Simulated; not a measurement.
**C₂H₈B₂: a spread of methods and bases**

How do the results and run time of C₂H₈B₂ respond when the settings are drawn wide?

Method: the settings change from run to run; program: unnamed code, Gaussian basis.

## Step 1: The relaxed structure

An earlier PBE0-D4 in a triple-zeta def2 set relaxation fixed the geometry.

SMILES `CBBC`, 12 atoms, charge 0, spin multiplicity 1.

Atoms are counted from 1 here; the program's logs count them from 0.

Bond lengths: C1–B2 1.564 Å, C1–H5 1.091 Å, C1–H6 1.094 Å, C1–H7 1.101 Å, B2–B3 1.650 Å, B2–H8 1.209 Å, B3–C4 1.564 Å, B3–H9 1.209 Å, C4–H10 1.101 Å, C4–H11 1.091 Å, C4–H12 1.094 Å. Angles: B2–C1–H5 116.3°, B2–C1–H6 112.7°, B2–C1–H7 105.2°, H5–C1–H6 109.5°, H5–C1–H7 107.3°, H6–C1–H7 104.9°, C1–B2–B3 126.7°, C1–B2–H8 116.1°, B3–B2–H8 117.2°, B2–B3–C4 126.7°, B2–B3–H9 117.2°, C4–B3–H9 116.1°, B3–C4–H10 105.2°, B3–C4–H11 116.3°, B3–C4–H12 112.8°, H10–C4–H11 107.3°, H10–C4–H12 104.9°, H11–C4–H12 109.5°.

## Step 2: HSE06/ANO-RCC-VTZP

Options: D3(BJ) with three-body dispersion.

in.yaml reads:

```yaml
crystal:
  periodic: [false, false, false]
  atoms:
    - {symbol: C, position_ang: [-1.622964, 0.986308, -0.525662]}
    - {symbol: B, position_ang: [-0.735783, 0.371397, 0.606458]}
    - {symbol: B, position_ang: [0.344553, -0.866013, 0.450437]}
    - {symbol: C, position_ang: [1.839015, -0.751508, 0.002838]}
    - {symbol: H, position_ang: [-1.676254, 0.421901, -1.457883]}
    - {symbol: H, position_ang: [-2.634497, 1.227541, -0.186391]}
    - {symbol: H, position_ang: [-1.162176, 1.959247, -0.758457]}
    - {symbol: H, position_ang: [-0.842665, 0.875891, 1.699954]}
    - {symbol: H, position_ang: [-0.058015, -1.982316, 0.681699]}
    - {symbol: H, position_ang: [1.863436, -1.140907, -1.027168]}
    - {symbol: H, position_ang: [2.260268, 0.254671, -0.021315]}
    - {symbol: H, position_ang: [2.502081, -1.411611, 0.569489]}
basis:
  gaussian: {orbitals: ANO-RCC-VTZP}
hamiltonian: {xc: {name: HSE06}, dispersion: d3bjatm}
```

Run with:

```sh
> dft run in.yaml --threads 2 --pin off --events-out ev --progress --plain --max-ram 4352MiB
```

Output:

```text
Functional definition: HSE06
  name "HSE06"
  cite "Heyd, Scuseria & Ernzerhof, J. Chem. Phys. 118, 8207 (2003) doi:10.1063/1.1564060"
  cite "Krukau, Vydrov, Izmaylov & Scuseria, J. Chem. Phys. 125, 224106 (2006) doi:10.1063/1.2404663"
  cite "Heyd & Scuseria, J. Chem. Phys. 120, 7274 (2004) doi:10.1063/1.1668634"
  cite "Ernzerhof & Perdew, J. Chem. Phys. 109, 3313 (1998) doi:10.1063/1.476928"
  cite "Perdew, Burke & Ernzerhof, Phys. Rev. Lett. 77, 3865 (1996) doi:10.1103/PhysRevLett.77.3865"
  parent pbe
  parameter a = 0.25
  parameter omega = 0.11/bohr
  # The whole range is PBE's own exchange, as in plane waves. The composition of these papers is wPBEh.
  exchange = pbe_x - a*pbe_x_sr(omega) + a*exact_x_sr(omega)
  correlation = pbe_c
1462 factors; their error is unknown
136 factors; integrals over basis functions are off by at most 8.5e-7 eV
mean field evaluation 1: about -3543.6670 eV, gradient 6.6e1 eV
mean field evaluation 2: about -3539.3168 eV, gradient 7.3e1 eV
mean field evaluation 4: about -3553.7608 eV, gradient 1.4e0 eV
mean field evaluation 8: about -3553.7465 eV, gradient 4.3e-2 eV
mean field -3553.74653402 eV, -130.5977763092 hartree, gradient 7.2e-5 eV, S^2 0.000000; 0 other end points of the search recorded, 0 dependent functions left out
reference -3553.74659569 eV, -130.5977785755 hartree; 15, 15 occupied and 217, 217 virtual orbitals, 1462 factors
Total energy: -3553.86495305 eV, -130.6021281283 hartree
Relativity: scalar
```

Run time: 7 s. Hardware: 2 threads of Arm Neoverse V1, shared host; peak memory 0.51 GiB.

## Step 3: wB97X-V/def2-TZVPD

Set apart from the defaults: unrestricted orbitals, a point charge of 1.00 e beside it, relativity set to none.

in.yaml, as its differences from that of step 2:

```diff
@@ -16,3 +16,5 @@
 basis:
-  gaussian: {orbitals: ANO-RCC-VTZP}
-hamiltonian: {xc: {name: HSE06}, dispersion: d3bjatm}
+  gaussian: {orbitals: def2-TZVPD, point_charges: [{charge: 1.00, position_ang: [6.662, 0.389, 0.708]}]}
+magnetization: {spin_polarized: true, initial_magnetization: 0}
+hamiltonian: {xc: {name: wB97X-V}, pseudopotentials: {relativity: none}}
+output: {forces: true}
```

The command is unchanged.

Output, shortened:

```text
Functional definition: wB97X-V
  name "wB97X-V"
  cite "Mardirossian & Head-Gordon, Phys. Chem. Chem. Phys. 16, 9904 (2014) doi:10.1039/C3CP54374A"
  cite "Becke, J. Chem. Phys. 107, 8554 (1997) doi:10.1063/1.475007"
  cite "Vydrov & Van Voorhis, J. Chem. Phys. 133, 244103 (2010) doi:10.1063/1.3521275"
[...]
      + integral(e_c_pw_opposite_spin*poly(b97_u_opposite, cos0, cos1)) + vv10(b, c)
1086 factors; their error is unknown
504 factors; integrals over basis functions are off by at most 3.1e-6 eV
[...]
mean field -3556.61111509 eV, -130.7030477220 hartree, gradient 2.2e-5 eV, S^2 0.000000; 0 other end points of the search recorded, 0 dependent functions left out
[...]
reference -3556.61111243 eV, -130.7030476242 hartree; 15, 15 occupied and 205, 205 virtual orbitals, 1086 factors
Total energy: -3556.61111243 eV, -130.7030476242 hartree
[...]
Atom 2 at     0.344553    -0.866013     0.450437 Å, force    -0.215269    -0.231364     0.086832 eV/Å
Atom 3 at     1.839015    -0.751508     0.002838 Å, force     0.361202    -0.073227    -0.151498 eV/Å
Atom 4 at    -1.676254     0.421901    -1.457883 Å, force    -0.014414    -0.022207    -0.036874 eV/Å
Atom 5 at    -2.634497     1.227541    -0.186391 Å, force    -0.012696    -0.005087     0.011577 eV/Å
Atom 6 at    -1.162176     1.959247    -0.758457 Å, force     0.008861     0.042428    -0.008537 eV/Å
Atom 7 at    -0.842665     0.875891     1.699954 Å, force     0.030711    -0.010778     0.008182 eV/Å
Atom 8 at    -0.058015    -1.982316     0.681699 Å, force     0.054953     0.044802    -0.012692 eV/Å
Atom 9 at     1.863436    -1.140907    -1.027168 Å, force    -0.017584     0.010413    -0.018672 eV/Å
Atom 10 at     2.260268     0.254671    -0.021315 Å, force    -0.008056     0.165118    -0.005081 eV/Å
Atom 11 at     2.502081    -1.411611     0.569489 Å, force     0.014153    -0.092542     0.081473 eV/Å
Dipole moment:    -0.170371     0.051798    -0.139494 e Å
```

Wall time 24 s (2 threads of Arm Neoverse V1, shared host); peak memory 0.8 GiB.

Largest force 0.398 eV/Å, dipole 1.09 D, ⟨S²⟩ 0.000.

## Step 4: revPBE/cc-pVTZ

This run has finite nuclei, a point charge of 2.00 e beside it.

in.yaml, as its differences from that of step 3:

```diff
@@ -16,5 +16,3 @@
 basis:
-  gaussian: {orbitals: def2-TZVPD, point_charges: [{charge: 1.00, position_ang: [6.662, 0.389, 0.708]}]}
-magnetization: {spin_polarized: true, initial_magnetization: 0}
-hamiltonian: {xc: {name: wB97X-V}, pseudopotentials: {relativity: none}}
-output: {forces: true}
+  gaussian: {orbitals: cc-pVTZ, nuclear_model: gaussian, point_charges: [{charge: 2.00, position_ang: [5.087, 0.962, 0.665]}]}
+hamiltonian: {xc: {name: revPBE}}
```

The command is unchanged.

Output:

```text
Functional definition: revPBE
  name "revPBE"
  cite "Zhang & Yang, Phys. Rev. Lett. 80, 890 (1998) doi:10.1103/PhysRevLett.80.890"
  cite "Perdew, Burke & Ernzerhof, Phys. Rev. Lett. 77, 3865 (1996) doi:10.1103/PhysRevLett.77.3865"
  parameter kappa = 1.245
  parameter beta = 0.06672455060314922
  exchange = pbe_x(kappa = kappa, mu = beta*pi^2/3)
  correlation = pbe_c(beta = beta)
1232 factors; their error is unknown
mean field evaluation 1: about -3543.0117 eV, gradient 7.6e1 eV
mean field evaluation 2: about -3522.9112 eV, gradient 1.1e2 eV
mean field evaluation 4: about -3556.9321 eV, gradient 3.7e0 eV
mean field evaluation 8: about -3556.9766 eV, gradient 8.8e-2 eV
mean field evaluation 16: about -3556.9462 eV, gradient 1.8e-4 eV
mean field -3556.94619274 eV, -130.7153615987 hartree, gradient 3.4e-5 eV, S^2 0.000000; 0 other end points of the search recorded, 0 dependent functions left out
reference -3556.94624727 eV, -130.7153636024 hartree; 15, 15 occupied and 217, 217 virtual orbitals, 1232 factors
Total energy: -3556.94624727 eV, -130.7153636024 hartree
```

It took 2.4 s on 2 threads of Arm Neoverse V1, shared host.

## Step 5: B3LYP/cc-pVTZ-DK

Options: charge +1, multiplicity 2, D3(BJ) dispersion.

in.yaml, as its differences from that of step 4:

```diff
@@ -16,3 +16,6 @@
 basis:
-  gaussian: {orbitals: cc-pVTZ, nuclear_model: gaussian, point_charges: [{charge: 2.00, position_ang: [5.087, 0.962, 0.665]}]}
-hamiltonian: {xc: {name: revPBE}}
+  gaussian: {orbitals: cc-pVTZ-DK}
+total_charge: 1
+magnetization: {spin_polarized: true, initial_magnetization: 1}
+hamiltonian: {xc: {name: B3LYP}, dispersion: d3bj}
+output: {forces: true}
```

Launched as before.

Output, shortened:

```text
Functional definition: B3LYP
  name "B3LYP"
  cite "Stephens, Devlin, Chabalowski & Frisch, J. Phys. Chem. 98, 11623 (1994) doi:10.1021/j100096a001"
  cite "Becke, Phys. Rev. A 38, 3098 (1988) doi:10.1103/PhysRevA.38.3098"
  cite "Lee, Yang & Parr, Phys. Rev. B 37, 785 (1988) doi:10.1103/PhysRevB.37.785"
  cite "Vosko, Wilk & Nusair, Can. J. Phys. 58, 1200 (1980) doi:10.1139/p80-159"
[...]
1236 factors; their error is unknown
[...]
mean field -3549.52923211 eV, -130.4427933228 hartree, gradient 5.2e-5 eV, S^2 0.752979; 0 other end points of the search recorded, 0 dependent functions left out
[...]
reference -3549.52949858 eV, -130.4428031152 hartree; 15, 14 occupied and 217, 218 virtual orbitals, 1236 factors
Total energy: -3549.84341523 eV, -130.4543393395 hartree
Relativity: scalar
Atom 0 at    -1.622964     0.986308    -0.525662 Å, force     1.232234    -0.818173    -0.186166 eV/Å
[...]
Atom 2 at     0.344553    -0.866013     0.450437 Å, force     3.241760    -2.402603    -0.298873 eV/Å
Atom 3 at     1.839015    -0.751508     0.002838 Å, force    -1.072899     1.010085    -0.228397 eV/Å
Atom 4 at    -1.676254     0.421901    -1.457883 Å, force    -0.208153     0.156466    -0.133358 eV/Å
Atom 5 at    -2.634497     1.227541    -0.186391 Å, force    -0.129876    -0.367546     0.372760 eV/Å
Atom 6 at    -1.162176     1.959247    -0.758457 Å, force     0.254881    -0.059525    -0.001087 eV/Å
Atom 7 at    -0.842665     0.875891     1.699954 Å, force     0.823118    -0.710906     0.310551 eV/Å
Atom 8 at    -0.058015    -1.982316     0.681699 Å, force    -1.005156     0.492296     0.163327 eV/Å
Atom 9 at     1.863436    -1.140907    -1.027168 Å, force    -0.214241     0.108102    -0.103861 eV/Å
Atom 10 at     2.260268     0.254671    -0.021315 Å, force     0.279118    -0.071309    -0.051177 eV/Å
Atom 11 at     2.502081    -1.411611     0.569489 Å, force    -0.204653    -0.034765     0.497805 eV/Å
Dipole moment:    -0.036065    -0.043300     0.093808 e Å
```

Run time: 8 s. Hardware: 2 threads of Arm Neoverse V1, shared host; peak memory 0.6 GiB.

Largest force 4.046 eV/Å, ⟨S²⟩ 0.753.

## Step 6: SVWN5/6-31++G**

This run has high accuracy.

in.yaml, as its differences from that of step 5:

```diff
@@ -16,6 +16,5 @@
 basis:
-  gaussian: {orbitals: cc-pVTZ-DK}
-total_charge: 1
-magnetization: {spin_polarized: true, initial_magnetization: 1}
-hamiltonian: {xc: {name: B3LYP}, dispersion: d3bj}
+  gaussian: {orbitals: "6-31++G**"}
+hamiltonian: {xc: {name: SVWN5}}
+accuracy: high
 output: {forces: true}
```

The command is unchanged.

Output, shortened:

```text
Functional definition: SVWN5
  name "SVWN5"
  cite "Dirac, Proc. Camb. Phil. Soc. 26, 376 (1930) doi:10.1017/S0305004100016108"
  cite "Slater, Phys. Rev. 81, 385 (1951) doi:10.1103/PhysRev.81.385"
  cite "Vosko, Wilk & Nusair, Can. J. Phys. 58, 1200 (1980) doi:10.1139/p80-159"
[...]
2777 factors; integrals over basis functions are off by at most 3.4e-9 eV
[...]
mean field -3519.24721851 eV, -129.3299498490 hartree, gradient 8.3e-8 eV, S^2 0.000000; 0 other end points of the search recorded, 0 dependent functions left out
[...]
reference -3519.24722690 eV, -129.3299501570 hartree; 15, 15 occupied and 109, 109 virtual orbitals, 2777 factors
Total energy: -3519.24722690 eV, -129.3299501570 hartree
Atom 0 at    -1.622964     0.986308    -0.525662 Å, force     0.261852    -0.304102     0.356277 eV/Å
Atom 1 at    -0.735783     0.371397     0.606458 Å, force     0.132880    -0.269661    -0.388999 eV/Å
Atom 2 at     0.344553    -0.866013     0.450437 Å, force     0.045231     0.483930    -0.075499 eV/Å
Atom 3 at     1.839015    -0.751508     0.002838 Å, force    -0.485349     0.035276     0.226037 eV/Å
Atom 4 at    -1.676254     0.421901    -1.457883 Å, force    -0.009210    -0.199114    -0.345965 eV/Å
Atom 5 at    -2.634497     1.227541    -0.186391 Å, force    -0.363041     0.120529     0.136764 eV/Å
Atom 6 at    -1.162176     1.959247    -0.758457 Å, force     0.152966     0.330746    -0.049502 eV/Å
Atom 7 at    -0.842665     0.875891     1.699954 Å, force    -0.031598     0.125302     0.256338 eV/Å
Atom 8 at    -0.058015    -1.982316     0.681699 Å, force    -0.087409    -0.268124     0.053316 eV/Å
Atom 9 at     1.863436    -1.140907    -1.027168 Å, force    -0.005632    -0.153429    -0.334073 eV/Å
Atom 10 at     2.260268     0.254671    -0.021315 Å, force     0.150782     0.369034    -0.022008 eV/Å
Atom 11 at     2.502081    -1.411611     0.569489 Å, force     0.238529    -0.270387     0.187314 eV/Å
Dipole moment:     0.060042     0.072144    -0.156202 e Å
```

Run time: 6.5 s. Hardware: 2 threads of Arm Neoverse V1, shared host.

Largest force 0.537 eV/Å, dipole 0.88 D.

## Step 7: rPW86-PBE/def2-SVP

Options: charge +1, multiplicity 2, atoms shaken by 0.15 Å, density fitting with cc-pVTZ-jkfit, D3(BJ) with three-body dispersion.

in.yaml reads:

```yaml
crystal:
  periodic: [false, false, false]
  atoms:
    - {symbol: C, position_ang: [-1.538134, 1.073930, -0.721835]}
    - {symbol: B, position_ang: [-0.741452, 0.612587, 0.608486]}
    - {symbol: B, position_ang: [0.354376, -0.764933, 0.514115]}
    - {symbol: C, position_ang: [1.922008, -0.798924, -0.097872]}
    - {symbol: H, position_ang: [-1.798574, 0.580055, -1.335690]}
    - {symbol: H, position_ang: [-2.993409, 1.233593, -0.056372]}
    - {symbol: H, position_ang: [-1.241499, 1.891394, -0.850992]}
    - {symbol: H, position_ang: [-0.764824, 0.717494, 1.786354]}
    - {symbol: H, position_ang: [-0.176324, -1.874244, 0.934098]}
    - {symbol: H, position_ang: [1.915795, -1.346903, -1.072819]}
    - {symbol: H, position_ang: [2.163416, 0.423630, -0.108362]}
    - {symbol: H, position_ang: [2.483800, -1.296083, 0.788556]}
basis:
  gaussian: {orbitals: def2-SVP, fitting: {mean_field: cc-pVTZ-jkfit}}
total_charge: 1
magnetization: {spin_polarized: true, initial_magnetization: 1}
hamiltonian: {xc: {name: rPW86-PBE}, dispersion: d3bjatm}
```

The command is unchanged.

Output:

```text
Functional definition: rPW86-PBE
  name "rPW86-PBE"
  cite "Murray, Lee & Langreth, J. Chem. Theory Comput. 5, 2754 (2009) doi:10.1021/ct900365q"
  cite "Perdew, Burke & Ernzerhof, Phys. Rev. Lett. 77, 3865 (1996) doi:10.1103/PhysRevLett.77.3865"
  parent pbe
  exchange = rpw86_x
  correlation = pbe_c
556 factors; integrals over basis functions are off by at most 1.3e-1 eV
mean field evaluation 1: about -3523.5147 eV, gradient 6.6e1 eV
mean field evaluation 2: about -3470.3686 eV, gradient 9.9e1 eV
mean field evaluation 4: about -3545.7233 eV, gradient 1.4e1 eV
mean field evaluation 8: about -3547.2365 eV, gradient 2.6e-1 eV
mean field evaluation 16: about -3547.2374 eV, gradient 7.1e-4 eV
mean field -3547.23739728 eV, -130.3585699463 hartree, gradient 5.9e-5 eV, S^2 0.754587; 1 other end points of the search recorded, 0 dependent functions left out
reference -3547.23750319 eV, -130.3585738381 hartree; 15, 14 occupied and 81, 82 virtual orbitals, 556 factors
Total energy: -3547.43742721 eV, -130.3659209107 hartree
```

It took 4.9 s on 2 threads of Arm Neoverse V1, shared host.

⟨S²⟩ 0.755.

## Step 8: BHLYP/def2-TZVP

This run has D4 dispersion, the search for lower states set to off.

in.yaml reads:

```yaml
crystal:
  periodic: [false, false, false]
  atoms:
    - {symbol: C, position_ang: [-1.622964, 0.986308, -0.525662]}
    - {symbol: B, position_ang: [-0.735783, 0.371397, 0.606458]}
    - {symbol: B, position_ang: [0.344553, -0.866013, 0.450437]}
    - {symbol: C, position_ang: [1.839015, -0.751508, 0.002838]}
    - {symbol: H, position_ang: [-1.676254, 0.421901, -1.457883]}
    - {symbol: H, position_ang: [-2.634497, 1.227541, -0.186391]}
    - {symbol: H, position_ang: [-1.162176, 1.959247, -0.758457]}
    - {symbol: H, position_ang: [-0.842665, 0.875891, 1.699954]}
    - {symbol: H, position_ang: [-0.058015, -1.982316, 0.681699]}
    - {symbol: H, position_ang: [1.863436, -1.140907, -1.027168]}
    - {symbol: H, position_ang: [2.260268, 0.254671, -0.021315]}
    - {symbol: H, position_ang: [2.502081, -1.411611, 0.569489]}
basis:
  gaussian: {orbitals: def2-TZVP}
hamiltonian: {xc: {name: BHLYP}, dispersion: d4}
scf: {lower_state_search: off}
output: {forces: true}
```

Launched as before.

Output, shortened:

```text
Functional definition: BHLYP
  name "BHLYP"
  cite "Becke, J. Chem. Phys. 98, 1372 (1993) doi:10.1063/1.464304"
  cite "Becke, Phys. Rev. A 38, 3098 (1988) doi:10.1103/PhysRevA.38.3098"
  cite "Lee, Yang & Parr, Phys. Rev. B 37, 785 (1988) doi:10.1103/PhysRevB.37.785"
[...]
1212 factors; their error is unknown
[...]
mean field -3555.44164515 eV, -130.6600704943 hartree, gradient 3.8e-6 eV, S^2 0.000000; 0 other end points of the search recorded, 0 dependent functions left out
[...]
reference -3555.44183928 eV, -130.6600776285 hartree; 15, 15 occupied and 157, 157 virtual orbitals, 1212 factors
Total energy: -3555.63406633 eV, -130.6671418422 hartree
Atom 0 at    -1.622964     0.986308    -0.525662 Å, force    -0.092064     0.172023    -0.138505 eV/Å
Atom 1 at    -0.735783     0.371397     0.606458 Å, force    -0.097526     0.171288     0.208837 eV/Å
[...]
Atom 4 at    -1.676254     0.421901    -1.457883 Å, force     0.000692     0.136689     0.237952 eV/Å
Atom 5 at    -2.634497     1.227541    -0.186391 Å, force     0.247704    -0.090786    -0.096676 eV/Å
Atom 6 at    -1.162176     1.959247    -0.758457 Å, force    -0.106172    -0.233124     0.033752 eV/Å
Atom 7 at    -0.842665     0.875891     1.699954 Å, force     0.023472    -0.105886    -0.231089 eV/Å
Atom 8 at    -0.058015    -1.982316     0.681699 Å, force     0.084581     0.235743    -0.049646 eV/Å
Atom 9 at     1.863436    -1.140907    -1.027168 Å, force     0.003225     0.109318     0.234151 eV/Å
Atom 10 at     2.260268     0.254671    -0.021315 Å, force    -0.099298    -0.255175     0.018451 eV/Å
Atom 11 at     2.502081    -1.411611     0.569489 Å, force    -0.162791     0.192660    -0.123685 eV/Å
Dipole moment:     0.045033     0.054101    -0.117124 e Å
Checks for a lower state left out: stability, starts, cluster_reference, orbital_swaps, neighbouring_geometries, increment
```

Run time: 2.8 s. Hardware: 2 threads of Arm Neoverse V1, shared host.

Largest force 0.287 eV/Å, dipole 0.66 D.

## Step 9: LC-wPBE/aug-pcseg-2

Set apart from the defaults: multiplicity 3, atoms shaken by 0.03 Å.

in.yaml reads:

```yaml
crystal:
  periodic: [false, false, false]
  atoms:
    - {symbol: C, position_ang: [-1.615730, 1.000363, -0.474350]}
    - {symbol: B, position_ang: [-0.661768, 0.386081, 0.627652]}
    - {symbol: B, position_ang: [0.334019, -0.866300, 0.441679]}
    - {symbol: C, position_ang: [1.796162, -0.731038, 0.092858]}
    - {symbol: H, position_ang: [-1.640788, 0.385534, -1.428467]}
    - {symbol: H, position_ang: [-2.625100, 1.277605, -0.201391]}
    - {symbol: H, position_ang: [-1.202978, 1.964112, -0.800043]}
    - {symbol: H, position_ang: [-0.835725, 0.882732, 1.726214]}
    - {symbol: H, position_ang: [-0.098472, -1.974770, 0.705482]}
    - {symbol: H, position_ang: [1.834406, -1.143624, -0.969149]}
    - {symbol: H, position_ang: [2.220798, 0.204960, -0.040500]}
    - {symbol: H, position_ang: [2.507750, -1.444258, 0.617788]}
basis:
  gaussian: {orbitals: aug-pcseg-2}
magnetization: {spin_polarized: true, initial_magnetization: 2}
hamiltonian: {xc: {name: LC-wPBE}}
output: {forces: true}
```

The command is unchanged.

Output, shortened:

```text
Functional definition: LC-wPBE
  name "LC-wPBE"
  cite "Vydrov & Scuseria, J. Chem. Phys. 125, 234109 (2006) doi:10.1063/1.2409292"
  cite "Heyd & Scuseria, J. Chem. Phys. 120, 7274 (2004) doi:10.1063/1.1668634"
  cite "Ernzerhof & Perdew, J. Chem. Phys. 109, 3313 (1998) doi:10.1063/1.476928"
  cite "Perdew, Burke & Ernzerhof, Phys. Rev. Lett. 77, 3865 (1996) doi:10.1103/PhysRevLett.77.3865"
  parent pbe
[...]
1292 factors; their error is unknown
888 factors; integrals over basis functions are off by at most 2.5e-5 eV
[...]
mean field -3550.40611773 eV, -130.4750182747 hartree, gradient 8.4e-6 eV, S^2 2.010002; 2 other end points of the search recorded, 0 dependent functions left out
[...]
reference -3550.40611774 eV, -130.4750182753 hartree; 16, 14 occupied and 352, 354 virtual orbitals, 1292 factors
Total energy: -3550.40611774 eV, -130.4750182753 hartree
[...]
Atom 2 at     0.334019    -0.866300     0.441679 Å, force     1.509529    -3.191725     0.530241 eV/Å
Atom 3 at     1.796162    -0.731038     0.092858 Å, force     1.294190    -2.417626    -0.835658 eV/Å
Atom 4 at    -1.640788     0.385534    -1.428467 Å, force    -0.259629     0.679482     0.969387 eV/Å
Atom 5 at    -2.625100     1.277605    -0.201391 Å, force    -0.457168    -0.478318     0.484320 eV/Å
Atom 6 at    -1.202978     1.964112    -0.800043 Å, force     0.411736    -0.197116     0.124142 eV/Å
Atom 7 at    -0.835725     0.882732     1.726214 Å, force     1.649323    -0.234406     0.104152 eV/Å
Atom 8 at    -0.098472    -1.974770     0.705482 Å, force    -0.891140     0.417235    -0.908490 eV/Å
Atom 9 at     1.834406    -1.143624    -0.969149 Å, force    -0.383992     0.342446     1.000101 eV/Å
Atom 10 at     2.220798     0.204960    -0.040500 Å, force     0.910642     1.971047     0.188458 eV/Å
Atom 11 at     2.507750    -1.444258     0.617788 Å, force    -0.891541     0.906157    -0.133154 eV/Å
Dipole moment:     0.216291    -0.075817    -0.168038 e Å
```

Run time: 65 s. Hardware: 2 threads of Arm Neoverse V1, shared host; peak memory 1.4 GiB.

Largest force 4.996 eV/Å, dipole 1.37 D, ⟨S²⟩ 2.010.

## Step 10: The runs in one table

```tsv
level	charge	multiplicity	geometry	functions	energy (eV)	time
HSE06/ANO-RCC-VTZP	0	1	relaxed	232	-3553.865	7 s
wB97X-V/def2-TZVPD	0	1	relaxed, point charge	220	-3556.611	24 s
revPBE/cc-pVTZ	0	1	relaxed, point charge	232	-3556.946	2.4 s
B3LYP/cc-pVTZ-DK	1	2	relaxed	232	-3549.843	8 s
SVWN5/6-31++G**	0	1	relaxed	124	-3519.247	6.5 s
rPW86-PBE/def2-SVP	1	2	shaken	96	-3547.437	4.9 s
BHLYP/def2-TZVP	0	1	relaxed	172	-3555.634	2.8 s
LC-wPBE/aug-pcseg-2	0	3	shaken	368	-3550.406	65 s
```

## Step 11: Outcome

| quantity | value |
| --- | --- |
| runs | 8 |
| quickest | revPBE/cc-pVTZ, 2.4 s |
| slowest | LC-wPBE/aug-pcseg-2, 65 s |
| spread of total energies, same state and geometry | 36.4 eV |
| dipole, same state and geometry | 0.66 to 0.88 D |

In words: Run time spans a factor of 28, from revPBE/cc-pVTZ to LC-wPBE/aug-pcseg-2. The jobs differ in tasks and options as well as level. The totals spread over 36 eV; they can't be compared across methods or bases. At the PBE0-D4/def2-TZVP geometry and in the same state, runs without warnings or point charges leave forces up to 0.54 eV/Å (SVWN5/6-31++G**).
